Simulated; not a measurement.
# AlGaN2: symmetry broken, then relaxed and further scans, part 3 of 3

Aim: for AlGaN2, break the symmetry and see whether a relaxation comes back and disturb the structure and relax it again.

DFT r2SCAN, scalar-relativistic, plane waves, PAW. Earlier steps stand in the parts before.

**6. The undisturbed cell**

input.yaml reads:

```yaml
crystal:
  lattice:
    - [3.13852642, 0.0, 0.0]
    - [0.0, 3.13852642, 0.0]
    - [0.0, 0.0, 4.4223567315]
  atoms:
    - { symbol: Al, position: [0.5, 0.5, 0.5] }
    - { symbol: Ga, position: [0.0, 0.0, 0.0] }
    - { symbol: "N", position: [0.5, 0.0, 0.7390831713] }
    - { symbol: "N", position: [0.0, 0.5, 0.2609168287] }
basis:
  ecutwfc: 500
kpoints:
  mp_grid: { grid: [8, 8, 6] }
hamiltonian:
  xc: r2scan
scf:
  occupations: { method: gaussian, width: 0.05 }
output:
  forces: true
  stress: true
  eigenvalues: true
  write_density: true
  write_potential: true
  elf: true
  volumetric_format: npy
```

Launch:

```console
dft run input.yaml --threads 1 --pin off --max-ram 2560MiB --backend cpu --events-out ev --progress --plain --runs-dir out
```

The program printed:

```text
Warning: RAYON_NUM_THREADS=1 ignored (pool sized by the plan → 1); use --threads N
Engine: dft, x86_64-unknown-linux-gnu
Pseudopotentials: kind: paw
Pseudopotential: Al, paw, valence charge 3, recommended cutoff 500 eV (meta_gga), Al.paw
Pseudopotential: Ga, paw, valence charge 13, recommended cutoff 500 eV (meta_gga), Ga.paw
Pseudopotential: N, paw, valence charge 5, recommended cutoff 500 eV (meta_gga), N.paw
Functional definition: r2SCAN
  parameter k0 = 0.174
  parameter k1 = 0.065
  parameter a1 = 4.9479
  exchange = r2scan_x(k0 = k0, k1 = k1, a1 = a1)
  correlation = r2scan_c
Crystal: 4 atoms, lattice volume = 43.562 Å³
Basis set: ecut = 500 eV, 1093 PW (Γ), exchange–correlation on 96×96×144 points (64 copies of the dense FFT grid, shifted against one another)
Bands: 17, of which v1, the nominal top of the filled ones, is band 13 counted from 1 (12 counted from 0)
Symmetry: 8 space group operations
Space group: P-4m2 (ITA 115), of the structure as read, at distance tolerance 3.5e-5 Å
k-points: 60 of 384 (time reversal used)
Non-local potential: Al, projectors of the file, l = 0: 2, l = 1: 2, l = 2: 1
Non-local potential: Ga, projectors of the file, l = 0: 2, l = 1: 2, l = 2: 3, l = 3: 1
Non-local potential: N, projectors of the file, l = 0: 2, l = 1: 2, l = 2: 1
PAW form: soft (Blöchl's): semilocal exchange-correlation on the pseudo side does not see the compensation charge
PAW frozen core: Al, regenerated for the run's functional (the file was generated under x = pbe(κ = 0.804, μ = 0.2195149727645171), c = pbe(β = 0.06672455060314922))
PAW frozen core: Ga, regenerated for the run's functional (the file was generated under x = pbe(κ = 0.804, μ = 0.2195149727645171), c = pbe(β = 0.06672455060314922))
PAW frozen core: N, regenerated for the run's functional (the file was generated under x = pbe(κ = 0.804, μ = 0.2195149727645171), c = pbe(β = 0.06672455060314922))
PAW one-centre angular grid: Al, 302 points (default); XC on 160 Gauss nodes
PAW one-centre angular grid: Ga, 590 points (default); XC on 160 Gauss nodes
PAW one-centre angular grid: N, 302 points (default); XC on 160 Gauss nodes
Initial density: superposition of atomic densities (neutral atoms: chi_scale 0, normalization atom), corrected by the library's trained network
Initial wavefunctions: pseudopotential atomic-orbital guess
Functional: x = r2scan, c = r2scan; τ floored in thin density (d = 2e-4 eV/Å³)
SCF iter   1: F=—  HF=-5104.706757 eV  |F-HF|=—  |Δ(HF+E_count)|=         —  Δρ=9.79e-3  dr2=2.46e-2  dr2_τ=2.49e-1  ethr=1.77e-3  ⟨swp⟩=5.5  Hψ=5193  notcnv=0
preconditioner: auto → none  [insulator: Δε(μ)=3.315 eV  Ē_g=16.758 eV  σ=0.050 eV  W_gap=1.00  n_scr=14 (ndim 8)  ℏωp=28.7 eV  f_vac=0.000  D(μ)=0.00/eV (n_scr^D=0)  ε∞_Penn≈3.9]
SCF iter   2: F=—  HF=-5104.808156 eV  |F-HF|=—  |Δ(HF+E_count)|=   1.01e-1  Δρ=4.40e-3  dr2=4.75e-3  dr2_τ=1.84e-4  ethr=9.47e-5  ⟨swp⟩=2.3  Hψ=2536  notcnv=0
SCF iter   3: F=—  HF=-5104.808011 eV  |F-HF|=—  |Δ(HF+E_count)|=   1.45e-4  Δρ=2.69e-3  dr2=1.14e-3  dr2_τ=6.54e-5  ethr=1.83e-5  ⟨swp⟩=2.0  Hψ=1867  notcnv=0
SCF iter   4: F=—  HF=-5104.808011 eV  |F-HF|=—  |Δ(HF+E_count)|=   2.61e-7  Δρ=5.86e-4  dr2=1.66e-4  dr2_τ=4.95e-5  ethr=4.39e-6  ⟨swp⟩=2.0  Hψ=1682  notcnv=0
SCF iter   5: F=—  HF=-5104.807972 eV  |F-HF|=—  |Δ(HF+E_count)|=   3.88e-5  Δρ=1.32e-4  dr2=7.18e-6  dr2_τ=4.19e-7  ethr=6.37e-7  ⟨swp⟩=2.2  Hψ=1735  notcnv=0
SCF iter   6: F=—  HF=-5104.807969 eV  |F-HF|=—  |Δ(HF+E_count)|=   3.34e-6  Δρ=7.84e-5  dr2=2.78e-6  dr2_τ=1.61e-7  ethr=2.76e-8  ⟨swp⟩=2.0  Hψ=1780  notcnv=0
SCF iter   7: F=—  HF=-5104.807968 eV  |F-HF|=—  |Δ(HF+E_count)|=   3.06e-7  Δρ=3.80e-5  dr2=6.51e-7  dr2_τ=8.61e-9  ethr=1.07e-8  ⟨swp⟩=2.0  Hψ=1374  notcnv=0
SCF iter   8: F=-5104.807968 eV  HF=-5104.807968 eV  |F-HF|=3.59e-8  |Δ(HF+E_count)|=   1.02e-7  Δρ=1.17e-5  dr2=6.29e-8  dr2_τ=1.22e-9  ethr=3.85e-10  ⟨swp⟩=6.0  Hψ=6112  notcnv=0
SCF 1 converged in 8 iterations: F = -5104.807968 eV  dr2 = 6.29e-8
SCF converged after 8 iterations
Free energy (F): -5104.807968 eV
Harris-Foulkes:  -5104.807968 eV  (|F-HF|=3.59e-8)
Internal energy: -5104.807968 eV  (E = F + TS)
E sigma→0 (E₀):  -5104.807968 eV
Fermi energy:    9.856585 eV
--- Per-component energies (eV) ---
  E_band       = -12.149043
  E_kinetic    = 407.550436
  E_local      = -2470.867655  (includes V_loc(G=0)·N_el)
  E_nonlocal   = 530.698117
  E_hartree    = 1122.351678
  E_xc         = -220.607692
  E_vxc        = -262.772765  (∫ρ·V_xc dr)
  E_paw        = -2739.690139  (= ΣΔE_a)
  E_vpaw       = -475.703365  (= ΣTr[D̂ρ^β])
  E_aug_tail   = -0.000015  (compensation charges beyond the density's cutoff)
  E_vtau       = 14.247597  (kinetic-family band-sum trace: ∫τ·v_τ [+ j·A + Jᵃ·Aᵃ] dr)
  E_ewald      = -1733.470392
  E_core_change = -0.772307  (= ΣΔE_core)
  E_smearing   = -0.000000  (= −TS)
  E_closure    = -0.000000  (closes the sum)
  Σ components = -5104.807968   (vs F -5104.807968, Δ=0.00e0)
--- Forces (eV/Å), atoms counted from 1 ---
  atom   1  Al    -0.00000000     0.00000000     0.00000000
  atom   2  Ga    -0.00000000     0.00000000     0.00000000
  atom   3  N      0.00000000     0.00000000     0.00047683
  atom   4  N      0.00000000     0.00000000    -0.00047683
  max |Σ_I F_I| component: 5.55e-17 eV/Å
--- Stress (GPa, compression-positive) ---
        0.002533       0.000000      -0.000000
        0.000000       0.002533       0.000000
       -0.000000       0.000000       0.010501
  P = ⅓ Tr σ = 0.0052 GPa (0.052 kbar)
--- Band table (eV; the first three rows and the last of 60) ---
  k-point 0: bands = ["-8.1275", "-6.5656", "-5.2170", "-5.2170", "-5.1504", "-4.9968", "-4.1002", "2.5625", "5.7777", "5.7777", "7.9584", "8.1718", "8.1718", "11.5409", "12.2604", "16.5610", "20.2805"]
  k-point 1: bands = ["-8.0095", "-6.6188", "-5.2189", "-5.2189", "-5.1472", "-4.9968", "-4.3131", "2.8851", "5.9020", "5.9020", "7.3831", "7.9899", "7.9899", "12.1040", "12.6960", "16.7108", "19.8063"]
  k-point 2: bands = ["-7.6904", "-6.8062", "-5.2227", "-5.2227", "-5.1347", "-4.9967", "-4.7189", "3.6523", "6.2397", "6.2397", "6.3091", "7.5404", "7.5404", "13.2153", "13.6586", "17.0123", "18.6566"]
  k-point 59: bands = ["-6.5795", "-6.5795", "-5.1995", "-5.0497", "-5.0150", "-3.8223", "-3.8223", "2.9563", "3.7602", "4.1480", "4.8244", "4.9318", "4.9318", "14.9581", "14.9581", "17.8326", "19.8857"]
```

It took 7.3 s on 1 thread of Intel Xeon Platinum 8559C (Emerald Rapids), shared host; peak memory 0.5 GiB.

Density in a lattice plane of the grid's cell (edges 3.14 and 4.42 Å, at 0.000 of the third edge), which holds Ga and N.

Ten even steps from ' ' (0.05 e/Å³) to '@' (52.91 e/Å³):
```
++==..                          ..==
....                              ..
                                    
                                    
                                    
                                    
                                    
                                    
                                    
                                    
                                    
                                    
                                    
                                    
                                    
                                    
                                    
....                              ..
++==..                          ..==
@@**::                          ::**
```
Columns run along the first of these edges and rows up along the second, over one cell in 18 and 20 even steps from the bottom left corner. Atoms in the plane (fractional): Ga at (0.00, 0.00), N at (0.50, 0.74).

ELF in the same plane.

Values, 12 rows by 8 columns:
```
0.02 0.08 0.29 0.73 0.77 0.73 0.29 0.08
0.17 0.22 0.65 0.81 0.60 0.81 0.65 0.22
0.15 0.33 0.77 0.60 0.03 0.60 0.77 0.33
0.08 0.29 0.70 0.71 0.46 0.71 0.70 0.29
0.03 0.13 0.54 0.78 0.82 0.78 0.54 0.13
0.02 0.04 0.23 0.57 0.69 0.57 0.23 0.04
0.03 0.03 0.06 0.19 0.30 0.19 0.06 0.03
0.08 0.07 0.05 0.05 0.06 0.05 0.05 0.07
0.15 0.14 0.11 0.06 0.03 0.06 0.11 0.14
0.17 0.20 0.17 0.10 0.05 0.10 0.17 0.20
0.02 0.09 0.22 0.16 0.15 0.16 0.22 0.09
0.35 0.02 0.20 0.34 0.48 0.34 0.20 0.02
```
Columns run along the first of these edges and rows up along the second, over one cell in 8 and 12 even steps from the bottom left corner. Atoms in the plane (fractional): Ga at (0.00, 0.00), N at (0.50, 0.74).

Both are smooth fields of the valence electrons: close to the nuclei they are not physical.

Maxima of ELF outside the ion cores: 0.89 on the N–Al line, 0.7 Å from N; 0.84 in the shell around N, 0.7 Å from N.

Reference values: F = -5104.8080 eV; pressure 0.01 GPa; largest force 0.000 eV/Å; gap on the mesh 3.37 eV.

**7. Breaking the symmetry**

All atoms moved at random, sigma 0.15 Å a component. Displacements in the unstrained cell, with the mean shift removed:

```csv
atom,ux (Å),uy (Å),uz (Å)
Al1,-0.098,-0.089,0.052
Ga2,0.215,0.027,-0.119
N3,-0.140,0.146,0.063
N4,0.022,-0.085,0.004
```

**8. The disturbed cell, one point**

input.yaml reads:

```yaml
crystal:
  lattice:
    - [3.13852642, 0.0, 0.0]
    - [0.0, 3.13852642, 0.0]
    - [0.0, 0.0, 4.4223567315]
  atoms:
    - { symbol: Al, position: [0.4688509344, 0.4717027985, 0.5117591881] }
    - { symbol: Ga, position: [0.0686505695, 0.0086875355, -0.0269392488] }
    - { symbol: "N", position: [0.4553598597, 0.046546373, 0.7533094231] }
    - { symbol: "N", position: [0.0071386364, 0.473063293, 0.2618706376] }
basis:
  ecutwfc: 500
kpoints:
  mp_grid: { grid: [8, 8, 6] }
hamiltonian:
  xc: r2scan
scf:
  occupations: { method: gaussian, width: 0.05 }
output:
  forces: true
  stress: true
  eigenvalues: true
```

Launch:

```console
dft run input.yaml --threads 1 --pin off --max-ram 2560MiB --backend cpu --events-out ev --progress --plain --runs-dir out
```

The program printed, shortened:

```text
Warning: RAYON_NUM_THREADS=1 ignored (pool sized by the plan → 1); use --threads N
[...]
[... 5 set-up lines as earlier in the session ...]
[...]
Crystal: 4 atoms, lattice volume = 43.562 Å³
[...]
  atom   4  N     -1.35273907     1.14227322    -0.26553934
[...]
--- Stress (GPa, compression-positive) ---
       34.248369       4.137787     -27.361247
        4.137748       3.720645     -11.155527
      -27.361255     -11.155719      29.500312
  P = ⅓ Tr σ = 22.4898 GPa (224.898 kbar)
--- Band table (eV; the first three rows and the last of 196) ---
  k-point 0: bands = ["-9.1598", "-6.7059", "-5.5767", "-5.4651", "-5.4386", "-5.2994", "-4.0611", "2.4432", "5.4353", "5.8410", "7.8828", "8.2145", "8.4505", "11.1792", "12.4839", "16.0922", "19.3813"]
[...]
```

Wall time 16 s (1 thread of Intel Xeon Platinum 8559C (Emerald Rapids), shared host); peak memory 0.63 GiB.

**9. Relaxing from there**

input.yaml, as its differences from that of step 8:

```diff
@@ -22 +22,5 @@
   eigenvalues: true
+relax:
+  adjacent_minimum: "off"
+  f_tol: 0.01
+  max_steps: 80
```

Launch:

```console
dft run input.yaml --threads 1 --pin off --max-ram 2560MiB --backend cpu --events-out ev --progress --plain --runs-dir out
```

The program printed, shortened:

```text
Warning: output.stress: scf.convergence.dr2_threshold = 1e-7 eV (the SCF's general default) is looser than the 4e-10 eV advised for a printed stress (1e-10 eV for each atom of the cell: 4). What an SCF threshold leaves in a stress goes as its square root, and in the free energy as the [...]
Warning: RAYON_NUM_THREADS=1 ignored (pool sized by the plan → 1); use --threads N
[...]
[... 3 set-up lines as earlier in the session ...]
[...]
--- Relaxed structure (7 steps of the walk, 5 accepted, 0 SCFs on fresh bases) ---
  F+E_penalty+E_count = -5104.80796379 eV   max|allowed force component| = 8.857e-3 eV/Å
  atoms:
    - { symbol: Al, position: [0.5000108631288397, 0.5000719343709105, 0.4999714284731271] }
    - { symbol: Ga, position: [4.8813747905881075e-5, 1.959748824462929e-5, -5.812452487713659e-5] }
    - { symbol: N, position: [0.4999800484938541, -3.0635612885259275e-5, 0.7390979551606741] }
    - { symbol: N, position: [-3.972537059953462e-5, 0.4999391037537302, 0.260988740891076] }
```

Wall time 1.9 min (1 thread of Intel Xeon Platinum 8559C (Emerald Rapids), shared host); peak memory 0.66 GiB.

The steps of the relaxation:

```csv
step,energy from step 1 (eV/cell),largest force component (eV/Å)
1,0.0000,10.1950
2,-1.5698,5.0411
3,-2.5090,0.0940
4,-2.5089,0.1107
5,-2.5090,0.0941
6,-2.5089,0.1100
7,-2.5094,0.0089
```

Step 1 is the start. Steps 4, 6 were tried and not accepted.

**10. Outcome**

What follows sums up all 3 parts. Changes of volume or cell count from the first structure of part 1.

| quantity | value |
| --- | --- |
| cost of the disturbance (symmetry broken, then relaxed, step 3) | 107.1 meV/atom |
| end of the relaxation, from the reference (symmetry broken, then relaxed, step 3) | +0.0 meV/atom |
| final space group (symmetry broken, then relaxed, step 3) | P-4m2 (tolerance 0.05 Å; reference P-4m2) |
| volume change (symmetry broken, then relaxed, step 3) | -0.03 % |
| cost of the disturbance (test of stability by relaxation, step 7) | 627.3 meV/atom |
| end of the relaxation, from the reference (test of stability by relaxation, step 7) | +0.0 meV/atom |
| final space group (test of stability by relaxation, step 7) | P-4m2 (tolerance 0.05 Å; reference P-4m2) |

What this shows: Symmetry broken, then relaxed, step 3: it comes back to the reference (within 1.5 meV/atom), so the structure resists this disturbance. Test of stability by relaxation, step 7: it comes back to the reference (within 1.5 meV/atom), so the structure resists this disturbance.
